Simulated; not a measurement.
# Ba2SrN2: which structure is lowest, part 2 of 4

Aim: relax 2 candidate structures of Ba2SrN2 by the same steps and rank them by energy.

DFT PBE, scalar-relativistic, plane waves, PAW. The steps go on from the part before.

### 3 The relaxation (candidate A)

Edit input.yaml of step 2 so:

```diff
@@ -14,3 +14,3 @@
 kpoints:
-  mp_grid: { grid: [6, 6, 2] }
+  mp_grid: { grid: [12, 12, 4] }
 hamiltonian:
@@ -19,3 +19,2 @@
   occupations: { method: gaussian, width: 0.1 }
-  lower_state_search: "off"
 output:
@@ -24 +23,10 @@
   eigenvalues: true
+  write_density: true
+  write_potential: true
+  elf: true
+  volumetric_format: npy
+relax:
+  adjacent_minimum: "off"
+  f_tol: 0.01
+  max_steps: 80
+  cell: { stress_tol: 0.05 }
```

Command:

```bash
$ dft run input.yaml --threads 1 --pin off --max-ram 2560MiB --backend cpu --events-out ev --progress --plain --runs-dir out
```

The log of the run:

```text
Warning: RAYON_NUM_THREADS=1 ignored (pool sized by the plan → 1); use --threads N
Engine: dft, aarch64-unknown-linux-gnu
Pseudopotentials: kind: paw
Pseudopotential: Ba, paw, valence charge 10, recommended cutoff 420 eV (normal), Ba.paw
Pseudopotential: Sr, paw, valence charge 10, recommended cutoff 420 eV (normal), Sr.paw
Pseudopotential: N, paw, valence charge 5, recommended cutoff 420 eV (normal), N.paw
Functional definition: PBE
  parameter kappa = 0.804
  parameter beta = 0.06672455060314922
  exchange = pbe_x(kappa = kappa, mu = beta*pi^2/3)
  correlation = pbe_c(beta = beta)
Crystal: 5 atoms, lattice volume = 141.297 Å³
Basis set: ecut = 420 eV, 2783 PW (Γ), exchange–correlation on 54×54×144 points (8 copies of the dense FFT grid, shifted against one another)
Bands: 25, of which v1, the nominal top of the filled ones, is band 20 counted from 1 (19 counted from 0)
Symmetry: 12 space group operations
Space group: P-3m1 (ITA 164), of the structure as read, at distance tolerance 5.2e-5 Å
k-points: 69 of 576
Non-local potential: Ba, projectors of the file, l = 0: 3, l = 1: 2, l = 2: 2, l = 3: 2
Non-local potential: Sr, projectors of the file, l = 0: 3, l = 1: 2, l = 2: 2
Non-local potential: N, projectors of the file, l = 0: 2, l = 1: 2, l = 2: 1
PAW form: soft (Blöchl's): semilocal exchange-correlation on the pseudo side does not see the compensation charge
PAW one-centre angular grid: Ba, 194 points (default); XC on 64 Gauss nodes
PAW one-centre angular grid: Sr, 110 points (default); XC on 64 Gauss nodes
PAW one-centre angular grid: N, 110 points (default); XC on 64 Gauss nodes
Initial density: superposition of atomic densities (neutral atoms: chi_scale 0, normalization atom), corrected by the library's trained network
Initial wavefunctions: pseudopotential atomic-orbital guess
Functional: x = pbe(κ = 0.804, μ = 0.2195149727645171), c = pbe(β = 0.06672455060314922)
SCF iter   1: F=—  HF=-16213.580162 eV  |F-HF|=—  |Δ(HF+E_count)|=         —  Δρ=5.43e-3  dr2=5.62e-2  ethr=1.77e-3  ⟨swp⟩=8.9  Hψ=10037  notcnv=0
preconditioner: auto → Resta (q_TF=auto, 2.211 Å⁻¹)  ε∞=3.7  [insulator: Δε(μ)=0.141 eV  Ē_g=11.099 eV  σ=0.100 eV  W_gap=0.57  n_scr=36 (ndim 8)  ℏωp=18.2 eV  f_vac=0.000  D(μ)=2.40/eV (n_scr^D=4)  ε∞_Penn≈3.7]
SCF iter   2: F=—  HF=-16213.574275 eV  |F-HF|=—  |Δ(HF+E_count)|=   5.89e-3  Δρ=2.20e-3  dr2=1.37e-2  ethr=1.40e-4  ⟨swp⟩=2.1  Hψ=2913  notcnv=0
SCF iter   3: F=—  HF=-16213.575081 eV  |F-HF|=—  |Δ(HF+E_count)|=   8.06e-4  Δρ=1.19e-3  dr2=3.94e-3  ethr=3.41e-5  ⟨swp⟩=1.0  Hψ=1678  notcnv=0
SCF iter   4: F=—  HF=-16213.576518 eV  |F-HF|=—  |Δ(HF+E_count)|=   1.44e-3  Δρ=3.57e-4  dr2=1.35e-3  ethr=9.86e-6  ⟨swp⟩=3.0  Hψ=3137  notcnv=0
SCF iter   5: F=—  HF=-16213.576578 eV  |F-HF|=—  |Δ(HF+E_count)|=   6.04e-5  Δρ=1.03e-4  dr2=2.22e-5  ethr=3.38e-6  ⟨swp⟩=2.5  Hψ=2581  notcnv=0
SCF iter   6: F=—  HF=-16213.576605 eV  |F-HF|=—  |Δ(HF+E_count)|=   2.66e-5  Δρ=1.99e-5  dr2=8.07e-7  ethr=5.54e-8  ⟨swp⟩=2.1  Hψ=2832  notcnv=0  defer=4
SCF iter   7: F=-16213.576605 eV  HF=-16213.576605 eV  |F-HF|=3.02e-8  |Δ(HF+E_count)|=   6.09e-7  Δρ=4.89e-6  dr2=5.75e-8  ethr=2.50e-10  ⟨swp⟩=14.8  Hψ=16686  notcnv=0
SCF 1 converged in 7 iterations: F = -16213.576605 eV  dr2 = 5.75e-8
  Residual-converged pass: ⟨swp⟩=1.0  Hψ=2003  notcnv=0  max |occ|·‖R‖ = 7.0e-9 eV (tolerance 1.0e-8 eV)  dr2=5.75e-8  dr2_onsite=2.02e-9  max |Δocc| = 6.4e-11
relax step   1: F+E_penalty+E_count = -16213.57660535 eV  Δ(F+E_penalty+E_count) = +0.000e0 eV  max|allowed force component| = 2.542e-1 eV/Å  Δτ_max = 0.0000 Å  P = -1.036 GPa  Ω = 141.297 Å³  (7 SCF iters, dr2 threshold 1.00e-7 eV, accepted)
Crystal: 5 atoms, lattice volume = 138.411 Å³
Basis set: ecut = 420 eV, 2747 PW (Γ), exchange–correlation on 54×54×144 points (8 copies of the dense FFT grid, shifted against one another)
Initial density: handed on by an earlier stage of this run
Initial wavefunctions: those handed on with the density
SCF iter   1: F=—  HF=-16213.883797 eV  |F-HF|=—  |Δ(HF+E_count)|=         —  Δρ=2.47e-2  dr2=3.31e0  ethr=3.10e-3  ⟨swp⟩=8.2  Hψ=9220  notcnv=0
preconditioner: auto → Resta (q_TF=auto, 2.218 Å⁻¹)  ε∞=3.5  [insulator: Δε(μ)=0.700 eV  Ē_g=11.678 eV  σ=0.100 eV  W_gap=1.00  n_scr=36 (ndim 8)  ℏωp=18.4 eV  f_vac=0.115  D(μ)=0.00/eV (n_scr^D=0)  ε∞_Penn≈3.5]
SCF iter   2: F=—  HF=-16213.650331 eV  |F-HF|=—  |Δ(HF+E_count)|=   2.33e-1  Δρ=2.80e-2  dr2=2.47e0  ethr=3.10e-3  ⟨swp⟩=3.0  Hψ=3403  notcnv=0  defer=66
preconditioner: auto → LDOS  [metal: Δε(μ)=0.014 eV  Ē_g=11.115 eV  σ=0.100 eV  W_gap=0.08  n_scr=36 (ndim 8)  ℏωp=18.4 eV  f_vac=0.126  D(μ)=4.23/eV (n_scr^D=36)  β→1.0]
SCF iter   3: F=—  HF=-16213.419017 eV  |F-HF|=—  |Δ(HF+E_count)|=   2.31e-1  Δρ=3.55e-3  dr2=1.27e-1  ethr=3.10e-3  ⟨swp⟩=2.5  Hψ=2458  notcnv=0  defer=65
SCF iter   4: F=—  HF=-16213.405819 eV  |F-HF|=—  |Δ(HF+E_count)|=   1.32e-2  Δρ=1.12e-3  dr2=1.06e-2  ethr=3.16e-4  ⟨swp⟩=2.8  Hψ=2470  notcnv=0  defer=55
SCF iter   5: F=—  HF=-16213.405118 eV  |F-HF|=—  |Δ(HF+E_count)|=   7.00e-4  Δρ=5.46e-4  dr2=3.62e-3  ethr=2.64e-5  ⟨swp⟩=1.0  Hψ=1770  notcnv=0  defer=55
SCF iter   6: F=—  HF=-16213.404857 eV  |F-HF|=—  |Δ(HF+E_count)|=   2.61e-4  Δρ=1.24e-4  dr2=8.20e-5  ethr=9.04e-6  ⟨swp⟩=1.0  Hψ=1670  notcnv=0  defer=55
SCF iter   7: F=—  HF=-16213.404859 eV  |F-HF|=—  |Δ(HF+E_count)|=   1.42e-6  Δρ=4.05e-5  dr2=2.21e-5  ethr=2.05e-7  ⟨swp⟩=2.9  Hψ=2899  notcnv=0  defer=54
SCF iter   8: F=—  HF=-16213.404858 eV  |F-HF|=—  |Δ(HF+E_count)|=   1.04e-6  Δρ=1.20e-5  dr2=1.35e-6  ethr=5.53e-8  ⟨swp⟩=1.1  Hψ=1681  notcnv=0  defer=54
SCF iter   9: F=-16213.404858 eV  HF=-16213.404858 eV  |F-HF|=1.20e-8  |Δ(HF+E_count)|=   1.15e-7  Δρ=1.36e-6  dr2=1.56e-8  ethr=1.25e-9  ⟨swp⟩=17.1  Hψ=16966  notcnv=0
SCF 2 converged in 9 iterations: F = -16213.404858 eV  dr2 = 1.56e-8
  Residual-converged pass: ⟨swp⟩=1.0  Hψ=2010  notcnv=0  max |occ|·‖R‖ = 7.0e-9 eV (tolerance 1.0e-8 eV)  dr2=1.56e-8  dr2_onsite=8.87e-11  max |Δocc| = 7.3e-11
relax step   2: F+E_penalty+E_count = -16213.40485769 eV  Δ(F+E_penalty+E_count) = +1.717e-1 eV  max|allowed force component| = 1.153e0 eV/Å  Δτ_max = 0.1948 Å  P = +3.453 GPa  Ω = 138.411 Å³  energy of the carried Pulay correction = +2.241e-3 eV  (9 SCF iters, dr2 threshold 5.00e-7 eV, rejected (line search))
Crystal: 5 atoms, lattice volume = 139.273 Å³
SCF iter   1: F=—  HF=-16214.251287 eV  |F-HF|=—  |Δ(HF+E_count)|=         —  Δρ=3.41e-2  dr2=9.14e0  ethr=3.10e-3  ⟨swp⟩=8.2  Hψ=8647  notcnv=0
preconditioner: auto → Kerker (q_TF=auto, 2.216 Å⁻¹)  [metal: Δε(μ)=0.014 eV  Ē_g=10.764 eV  σ=0.100 eV  W_gap=0.08  n_scr=36 (ndim 8)  ℏωp=18.3 eV  f_vac=0.000  D(μ)=5.97/eV (n_scr^D=50)]
SCF iter   2: F=—  HF=-16213.724526 eV  |F-HF|=—  |Δ(HF+E_count)|=   5.27e-1  Δρ=9.66e-3  dr2=1.58e0  ethr=3.10e-3  ⟨swp⟩=2.6  Hψ=2858  notcnv=0  defer=29
SCF iter   3: F=—  HF=-16213.613260 eV  |F-HF|=—  |Δ(HF+E_count)|=   1.11e-1  Δρ=3.33e-3  dr2=1.68e-1  ethr=3.10e-3  ⟨swp⟩=1.9  Hψ=1810  notcnv=0  defer=29
SCF iter   4: F=—  HF=-16213.592631 eV  |F-HF|=—  |Δ(HF+E_count)|=   2.06e-2  Δρ=1.01e-3  dr2=9.43e-3  ethr=4.19e-4  ⟨swp⟩=2.3  Hψ=2463  notcnv=0  defer=29
SCF iter   5: F=—  HF=-16213.592009 eV  |F-HF|=—  |Δ(HF+E_count)|=   6.22e-4  Δρ=2.91e-4  dr2=2.97e-4  ethr=2.36e-5  ⟨swp⟩=2.1  Hψ=2093  notcnv=0  defer=29
SCF iter   6: F=—  HF=-16213.592039 eV  |F-HF|=—  |Δ(HF+E_count)|=   3.01e-5  Δρ=8.79e-5  dr2=1.82e-5  ethr=7.43e-7  ⟨swp⟩=2.7  Hψ=2989  notcnv=0  defer=29
SCF iter   7: F=—  HF=-16213.592042 eV  |F-HF|=—  |Δ(HF+E_count)|=   2.60e-6  Δρ=1.82e-5  dr2=3.21e-6  ethr=4.54e-8  ⟨swp⟩=2.0  Hψ=2404  notcnv=0  defer=29
SCF iter   8: F=—  HF=-16213.592042 eV  |F-HF|=—  |Δ(HF+E_count)|=   1.94e-7  Δρ=5.00e-6  dr2=9.99e-8  ethr=8.03e-9  ⟨swp⟩=2.0  Hψ=2316  notcnv=0  defer=29
SCF iter   9: F=—  HF=-16213.592042 eV  |F-HF|=—  |Δ(HF+E_count)|=   4.29e-8  Δρ=1.49e-6  dr2=5.92e-9  ethr=2.50e-10  ⟨swp⟩=2.4  Hψ=2692  notcnv=0  defer=29
SCF iter  10: F=—  HF=-16213.592042 eV  |F-HF|=—  |Δ(HF+E_count)|=   3.05e-9  Δρ=3.98e-7  dr2=4.11e-10  ethr=1.48e-11  ⟨swp⟩=2.1  Hψ=2907  notcnv=0  defer=29
SCF iter  11: F=—  HF=-16213.592042 eV  |F-HF|=—  |Δ(HF+E_count)|=  2.51e-10  Δρ=1.15e-7  dr2=5.03e-11  ethr=1.00e-12  ⟨swp⟩=12.2  Hψ=12368  notcnv=0
SCF iter  12: F=-16213.592042 eV  HF=-16213.592042 eV  |F-HF|=1.82e-12  |Δ(HF+E_count)|=  2.55e-11  Δρ=4.73e-8  dr2=1.12e-11  ethr=1.00e-12  ⟨swp⟩=6.0  Hψ=8320  notcnv=0
SCF 3 converged in 12 iterations: F = -16213.592042 eV  dr2 = 1.12e-11
relax step   3: F+E_penalty+E_count = -16213.59204215 eV  Δ(F+E_penalty+E_count) = -1.544e-2 eV  max|allowed force component| = 2.696e-2 eV/Å  Δτ_max = 0.0190 Å  P = -0.153 GPa  Ω = 139.273 Å³  energy of the carried Pulay correction = +1.567e-3 eV  (12 SCF iters, accepted)
Crystal: 5 atoms, lattice volume = 139.449 Å³
Basis set: ecut = 420 eV, 2771 PW (Γ), exchange–correlation on 54×54×144 points (8 copies of the dense FFT grid, shifted against one another)
iter 1 solved again at ethr=1.51e-4 eV; its pass at ethr=3.10e-3 eV (dr2=6.05e-2 eV) is discarded
SCF iter   1: F=—  HF=-16213.596925 eV  |F-HF|=—  |Δ(HF+E_count)|=         —  Δρ=2.98e-3  dr2=5.97e-2  ethr=1.51e-4  ⟨swp⟩=1.0  Hψ=8831  notcnv=0
preconditioner: auto → Kerker (q_TF=auto, 2.216 Å⁻¹)  [metal: Δε(μ)=0.019 eV  Ē_g=11.180 eV  σ=0.100 eV  W_gap=0.11  n_scr=36 (ndim 8)  ℏωp=18.3 eV  f_vac=0.007  D(μ)=2.01/eV (n_scr^D=4)]
SCF iter   2: F=—  HF=-16213.593322 eV  |F-HF|=—  |Δ(HF+E_count)|=   3.60e-3  Δρ=1.01e-3  dr2=1.31e-2  ethr=1.49e-4  ⟨swp⟩=1.0  Hψ=1725  notcnv=0
preconditioner: auto → Resta (q_TF=auto, 2.216 Å⁻¹)  ε∞=3.7  [insulator: Δε(μ)=0.185 eV  Ē_g=11.162 eV  σ=0.100 eV  W_gap=0.51  n_scr=36 (ndim 8)  ℏωp=18.3 eV  f_vac=0.006  D(μ)=2.24/eV (n_scr^D=4)  ε∞_Penn≈3.7]
SCF iter   3: F=—  HF=-16213.592234 eV  |F-HF|=—  |Δ(HF+E_count)|=   1.09e-3  Δρ=4.77e-4  dr2=1.17e-3  ethr=3.29e-5  ⟨swp⟩=1.5  Hψ=1878  notcnv=0
SCF iter   4: F=—  HF=-16213.592180 eV  |F-HF|=—  |Δ(HF+E_count)|=   5.37e-5  Δρ=1.51e-4  dr2=6.14e-5  ethr=2.93e-6  ⟨swp⟩=1.0  Hψ=1725  notcnv=0
SCF iter   5: F=—  HF=-16213.592199 eV  |F-HF|=—  |Δ(HF+E_count)|=   1.84e-5  Δρ=2.89e-5  dr2=3.37e-6  ethr=1.54e-7  ⟨swp⟩=2.0  Hψ=2103  notcnv=0
SCF iter   6: F=—  HF=-16213.592200 eV  |F-HF|=—  |Δ(HF+E_count)|=   1.68e-6  Δρ=1.52e-5  dr2=8.93e-7  ethr=8.42e-9  ⟨swp⟩=2.1  Hψ=2571  notcnv=0
SCF iter   7: F=-16213.592200 eV  HF=-16213.592200 eV  |F-HF|=1.16e-8  |Δ(HF+E_count)|=   5.60e-8  Δρ=2.58e-6  dr2=1.85e-8  ethr=2.81e-10  ⟨swp⟩=9.3  Hψ=14815  notcnv=0
SCF 4 converged in 7 iterations: F = -16213.592200 eV  dr2 = 1.85e-8
relax step   4: F+E_penalty+E_count = -16213.59220019 eV  Δ(F+E_penalty+E_count) = -1.580e-4 eV  max|allowed force component| = 2.769e-2 eV/Å  Δτ_max = 0.0221 Å  P = +0.056 GPa  Ω = 139.449 Å³  energy of the carried Pulay correction = +1.430e-3 eV  (7 SCF iters, dr2 threshold 1.12e-7 eV, accepted)
Crystal: 5 atoms, lattice volume = 139.590 Å³
iter 1 solved again at ethr=9.88e-6 eV; its pass at ethr=3.10e-3 eV (dr2=3.95e-3 eV) is discarded
SCF iter   1: F=—  HF=-16213.592749 eV  |F-HF|=—  |Δ(HF+E_count)|=         —  Δρ=6.84e-4  dr2=3.84e-3  ethr=9.88e-6  ⟨swp⟩=2.3  Hψ=8873  notcnv=0
preconditioner: auto → Resta (q_TF=auto, 2.215 Å⁻¹)  ε∞=3.7  [insulator: Δε(μ)=0.178 eV  Ē_g=11.131 eV  σ=0.100 eV  W_gap=0.67  n_scr=36 (ndim 8)  ℏωp=18.3 eV  f_vac=0.002  D(μ)=2.46/eV (n_scr^D=6)  ε∞_Penn≈3.7]
SCF iter   2: F=—  HF=-16213.592479 eV  |F-HF|=—  |Δ(HF+E_count)|=   2.69e-4  Δρ=1.96e-4  dr2=3.54e-4  ethr=9.60e-6  ⟨swp⟩=1.6  Hψ=1870  notcnv=0
SCF iter   3: F=—  HF=-16213.592454 eV  |F-HF|=—  |Δ(HF+E_count)|=   2.56e-5  Δρ=6.25e-5  dr2=4.41e-6  ethr=8.86e-7  ⟨swp⟩=1.3  Hψ=1902  notcnv=0
SCF iter   4: F=—  HF=-16213.592464 eV  |F-HF|=—  |Δ(HF+E_count)|=   9.75e-6  Δρ=1.30e-5  dr2=2.58e-7  ethr=1.10e-8  ⟨swp⟩=2.5  Hψ=3090  notcnv=0
iter 5 did not close the SCF: its close was put off for the readings that it lacked (scf_convergence_deferred on its scf_iter line)
SCF iter   5: F=-16213.592464 eV  HF=-16213.592464 eV  |F-HF|=1.74e-8  |Δ(HF+E_count)|=   8.37e-8  Δρ=3.87e-6  dr2=2.11e-8  ethr=6.45e-10  ⟨swp⟩=2.1  Hψ=2538  notcnv=0
SCF iter   6: F=-16213.592464 eV  HF=-16213.592464 eV  |F-HF|=8.22e-10  |Δ(HF+E_count)|=   2.23e-8  Δρ=8.13e-7  dr2=1.28e-9  ethr=5.28e-11  ⟨swp⟩=7.4  Hψ=12785  notcnv=0
SCF 5 converged in 6 iterations: F = -16213.592464 eV  dr2 = 1.28e-9
relax step   5: F+E_penalty+E_count = -16213.59246376 eV  Δ(F+E_penalty+E_count) = -2.636e-4 eV  max|allowed force component| = 1.072e-3 eV/Å  Δτ_max = 0.0029 Å  P = -0.019 GPa  Ω = 139.590 Å³  energy of the carried Pulay correction = +1.320e-3 eV  (6 SCF iters, dr2 threshold 1.25e-7 eV, accepted)
Initial wavefunctions: pseudopotential atomic-orbital guess (no wavefunctions were taken with the density)
iter 1 solved again at ethr=1.16e-6 eV; its pass at ethr=3.10e-3 eV (dr2=4.63e-4 eV) is discarded
SCF iter   1: F=—  HF=-16213.591261 eV  |F-HF|=—  |Δ(HF+E_count)|=         —  Δρ=3.81e-5  dr2=4.23e-7  ethr=1.16e-6  ⟨swp⟩=3.1  Hψ=14725  notcnv=0
eigensolver tolerance schedule: the retry pair's looser diagonalisation over-reported the residual by 1093.71 of it (diagonalisation noise at 0.69 of the residual, at the tolerance the schedule requests for it); recorded, not acted on — ethr = c·dr2/N_el stays at c = 1.0e-1
preconditioner: auto → Resta (q_TF=auto, 2.215 Å⁻¹)  ε∞=3.7  [insulator: Δε(μ)=0.182 eV  Ē_g=11.141 eV  σ=0.100 eV  W_gap=0.63  n_scr=36 (ndim 8)  ℏωp=18.3 eV  f_vac=0.001  D(μ)=2.40/eV (n_scr^D=4)  ε∞_Penn≈3.7]
SCF iter   2: F=—  HF=-16213.591271 eV  |F-HF|=—  |Δ(HF+E_count)|=   9.68e-6  Δρ=1.84e-5  dr2=7.35e-8  ethr=1.06e-9  ⟨swp⟩=3.0  Hψ=3483  notcnv=0
SCF iter   3: F=—  HF=-16213.591271 eV  |F-HF|=—  |Δ(HF+E_count)|=   3.49e-7  Δρ=7.05e-6  dr2=2.07e-8  ethr=1.84e-10  ⟨swp⟩=2.4  Hψ=2745  notcnv=0
SCF iter   4: F=—  HF=-16213.591271 eV  |F-HF|=—  |Δ(HF+E_count)|=   6.18e-8  Δρ=1.06e-6  dr2=1.81e-9  ethr=5.18e-11  ⟨swp⟩=2.0  Hψ=2421  notcnv=0
SCF iter   5: F=—  HF=-16213.591271 eV  |F-HF|=—  |Δ(HF+E_count)|=   1.04e-9  Δρ=2.14e-7  dr2=5.58e-11  ethr=4.53e-12  ⟨swp⟩=2.5  Hψ=2691  notcnv=0
SCF iter   6: F=-16213.591271 eV  HF=-16213.591271 eV  |F-HF|=9.09e-12  |Δ(HF+E_count)|=  4.18e-11  Δρ=5.14e-8  dr2=1.05e-11  ethr=1.00e-12  ⟨swp⟩=8.1  Hψ=10319  notcnv=0
SCF 6 converged in 6 iterations: F = -16213.591271 eV  dr2 = 1.05e-11
relax step   6: F+E_penalty+E_count = -16213.59127147 eV  Δ(F+E_penalty+E_count) = +1.192e-3 eV  max|allowed force component| = 1.128e-3 eV/Å  Δτ_max = 0.0000 Å  P = -0.033 GPa  Ω = 139.590 Å³  stress off target by 4.87e-2 GPa  SCF on the basis re-selected at this cell (its energy is not comparable with the rows above)  (6 SCF iters)
basis re-selected at this cell: Δ(F+E_penalty+E_count) = +1.192e-3 eV, ΔP = -0.014 GPa vs the last step (what re-selecting the basis moved, of the pressure what is left beyond the Pulay correction that the steps carried, after the strain that the cell walked since its last selection, with what the two solves' SCF thresholds leave and, on support functions, any second-order correction that the steps lacked; it is no measure of the basis error at this ecutwfc). This SCF's stress stands 4.87e-2 GPa from its target on what of the cell is left free (relax.cell.stress_tol is 5.00e-2 GPa) and its largest allowed force component is 1.13e-3 eV/Å (relax.f_tol is 1.00e-2 eV/Å): within both
SCF converged after 6 iterations
Free energy (F): -16213.591271 eV
Harris-Foulkes:  -16213.591271 eV  (|F-HF|=9.09e-12)
Internal energy: -16213.579275 eV  (E = F + TS)
E sigma→0 (E₀):  -16213.585273 eV
Entropy (-TS):   -0.011997 eV (-2.399 meV/atom)
Fermi energy:    7.292853 eV
--- Per-component energies (eV) ---
  E_band       = -166.621476
  E_kinetic    = 841.160710
  E_local      = -2499.353628  (includes V_loc(G=0)·N_el)
  E_nonlocal   = 409.277417
  E_hartree    = 909.833609
  E_xc         = -631.382704
  E_vxc        = -588.565446  (∫ρ·V_xc dr)
  E_paw        = -13399.782364  (= ΣΔE_a)
  E_vpaw       = -148.808044  (= ΣTr[D̂ρ^β])
  E_aug_tail   = 0.000172  (compensation charges beyond the density's cutoff)
  E_ewald      = -1843.332487
  E_smearing   = -0.011997  (= −TS)
  E_closure    = 0.000000  (closes the sum)
  Σ components = -16213.591271   (vs F -16213.591271, Δ=0.00e0)
--- Forces (eV/Å), atoms counted from 1 ---
  atom   1  Ba    -0.00000000     0.00000000    -0.00112839
  atom   2  Ba     0.00000000    -0.00000000     0.00112839
  atom   3  Sr    -0.00000000    -0.00000000     0.00000000
  atom   4  N      0.00000000    -0.00000000    -0.00052148
  atom   5  N     -0.00000000     0.00000000     0.00052148
  max |Σ_I F_I| component: 2.31e-18 eV/Å
--- Stress (GPa, compression-positive) ---
       -0.048692       0.000000      -0.000000
        0.000000      -0.048692      -0.000000
       -0.000000      -0.000000      -0.001033
  P = ⅓ Tr σ = -0.0328 GPa (-0.328 kbar)
--- Band table (eV; the first three rows and the last of 69) ---
  k-point 0: bands = ["-26.2142", "-19.2815", "-19.2794", "-8.5021", "-8.0958", "-8.0958", "-5.6562", "-5.3025", "-3.9847", "-3.9847", "-3.9795", "-3.9795", "-2.6577", "-2.4435", "5.4331", "6.5234", "6.5750", "6.5750", "6.8130", "6.9193", "6.9193", "10.1937", "10.4436", "11.6490", "11.6490"]
  k-point 1: bands = ["-26.2142", "-19.2827", "-19.2782", "-8.5026", "-8.0958", "-8.0958", "-5.6315", "-5.3310", "-3.9841", "-3.9841", "-3.9802", "-3.9802", "-2.6301", "-2.4665", "5.4364", "6.3920", "6.5730", "6.5730", "6.9221", "6.9221", "7.0075", "9.7113", "10.8087", "11.6872", "11.6872"]
  k-point 2: bands = ["-26.2142", "-19.2835", "-19.2775", "-8.5032", "-8.0958", "-8.0958", "-5.6011", "-5.3651", "-3.9830", "-3.9830", "-3.9812", "-3.9812", "-2.5902", "-2.5019", "5.4399", "6.3136", "6.5710", "6.5710", "6.9247", "6.9247", "7.1580", "9.4336", "10.9530", "11.6850", "11.7339"]
  k-point 68: bands = ["-26.1749", "-19.0898", "-19.0898", "-8.4486", "-8.4486", "-8.2786", "-5.8729", "-5.8729", "-4.8940", "-4.8690", "-4.5470", "-4.5470", "-2.2960", "-2.2960", "6.2904", "6.7446", "7.0793", "7.0793", "7.1187", "7.1187", "9.5027", "9.6029", "9.6029", "10.5880", "11.3422"]
--- Relaxed structure (5 steps of the walk, 4 accepted, 1 SCFs on fresh bases) ---
  F+E_penalty+E_count = -16213.59127147 eV   max|allowed force component| = 1.128e-3 eV/Å   (the final SCF, on the basis selected at the relaxed cell)
  cell:  # Å, volume = 139.5900 Å³
    - [3.9019248105462636, -2.8657154174609232e-11, -1.550293412309785e-33]
    - [-1.950962405248314, 3.379166009604176, 4.802927141196099e-33]
    - [-4.165327876511698e-33, 1.2495983629535095e-32, 10.586829102277822]
  atoms:
    - { symbol: Ba, position: [0.6666666666666667, 0.33333333333333337, 0.21815642008726718] }
    - { symbol: Ba, position: [0.33333333333333337, 0.6666666666666669, 0.7818435799127332] }
    - { symbol: Sr, position: [3.688890045801487e-34, 4.5263059540431306e-35, 0.5000000000000001] }
    - { symbol: N, position: [0.6666666666666667, 0.33333333333333337, 0.6610849129332075] }
    - { symbol: N, position: [0.33333333333333337, 0.6666666666666669, 0.33891508706679285] }
```

It took 85 s on 1 thread of Arm Neoverse V2, shared host; peak memory 0.53 GiB.

The steps of the relaxation:

| step | energy from step 1 (eV/cell) | largest force component (eV/Å) | pressure (GPa) | volume (Å³) |
| --- | --- | --- | --- | --- |
| 1 | 0.0000 | 0.2542 | -1.04 | 141.30 |
| 2 | 0.1717 | 1.1526 | 3.45 | 138.41 |
| 3 | -0.0154 | 0.0270 | -0.15 | 139.27 |
| 4 | -0.0156 | 0.0277 | 0.06 | 139.45 |
| 5 | -0.0159 | 0.0011 | -0.02 | 139.59 |
| 6 | -0.0147 | 0.0011 | -0.03 | 139.59 |

Step 1 is the start. Step 6 repeats the geometry before it on a plane-wave basis chosen anew for that cell, so its energy need not be comparable with the rows above. Step 2 was tried and not accepted.

|  | before | after | change |
| --- | --- | --- | --- |
| a (Å) | 3.931 | 3.902 | -0.7 % |
| b (Å) | 3.931 | 3.902 | -0.7 % |
| c (Å) | 10.561 | 10.587 | +0.2 % |
| volume (Å³/atom) | 28.26 | 27.92 | -1.2 % |
| shortest distance (Å) | 2.619 | 2.590 | -1.1 % |
| space group (0.01 Å) | P-3m1 | P-3m1 | same |

Forces and stress were held to the start's 12 operations: a distortion of lower symmetry was not tested.

Density in a lattice plane of the grid's cell (edges 3.90 and 10.59 Å, at 0.333 of the third edge), which holds Ba and N.

Ten even steps from ' ' (0.01 e/Å³) to '@' (3.36 e/Å³):
```
                
                
                
  ....          
  ....    ....  
        ::##++..
        --@@%%::
        ..--::  
                
                
                
                
                
        ..--::..
      ..--::--::
      ..==..::--
        ::----..
                
                
                
```
Columns run along the first of these edges and rows up along the second, over one cell in 8 and 20 even steps from the bottom left corner. Atoms in the plane (fractional): Ba at (0.67, 0.22), N at (0.67, 0.66).

ELF in the same plane.

Ten even steps from ' ' (0.03) to '@' (0.87):
```
                
..::::          
--##**::        
==%%%%--..==--..
::**++..==%%%%--
......--@@%%%%##
--    **@@--**@@
..    --%%@@@@##
  ::..  --##**::
..==--    ....  
  ....          
..::::..        
--****::..::::  
..++==..##@@@@++
::....++@@::==@@
==    ##@@  ::@@
--    **@@@@@@@@
..    ::++##**==
                
  ....          
```
Columns run along the first of these edges and rows up along the second, over one cell in 8 and 20 even steps from the bottom left corner. Atoms in the plane (fractional): Ba at (0.67, 0.22), N at (0.67, 0.66).

Both are smooth fields of the valence electrons: close to the nuclei they are not physical.

Outside the cores ELF peaks at 0.83 in the shell around N, 0.7 Å from N.

(Part 2 of 4 ends here.)
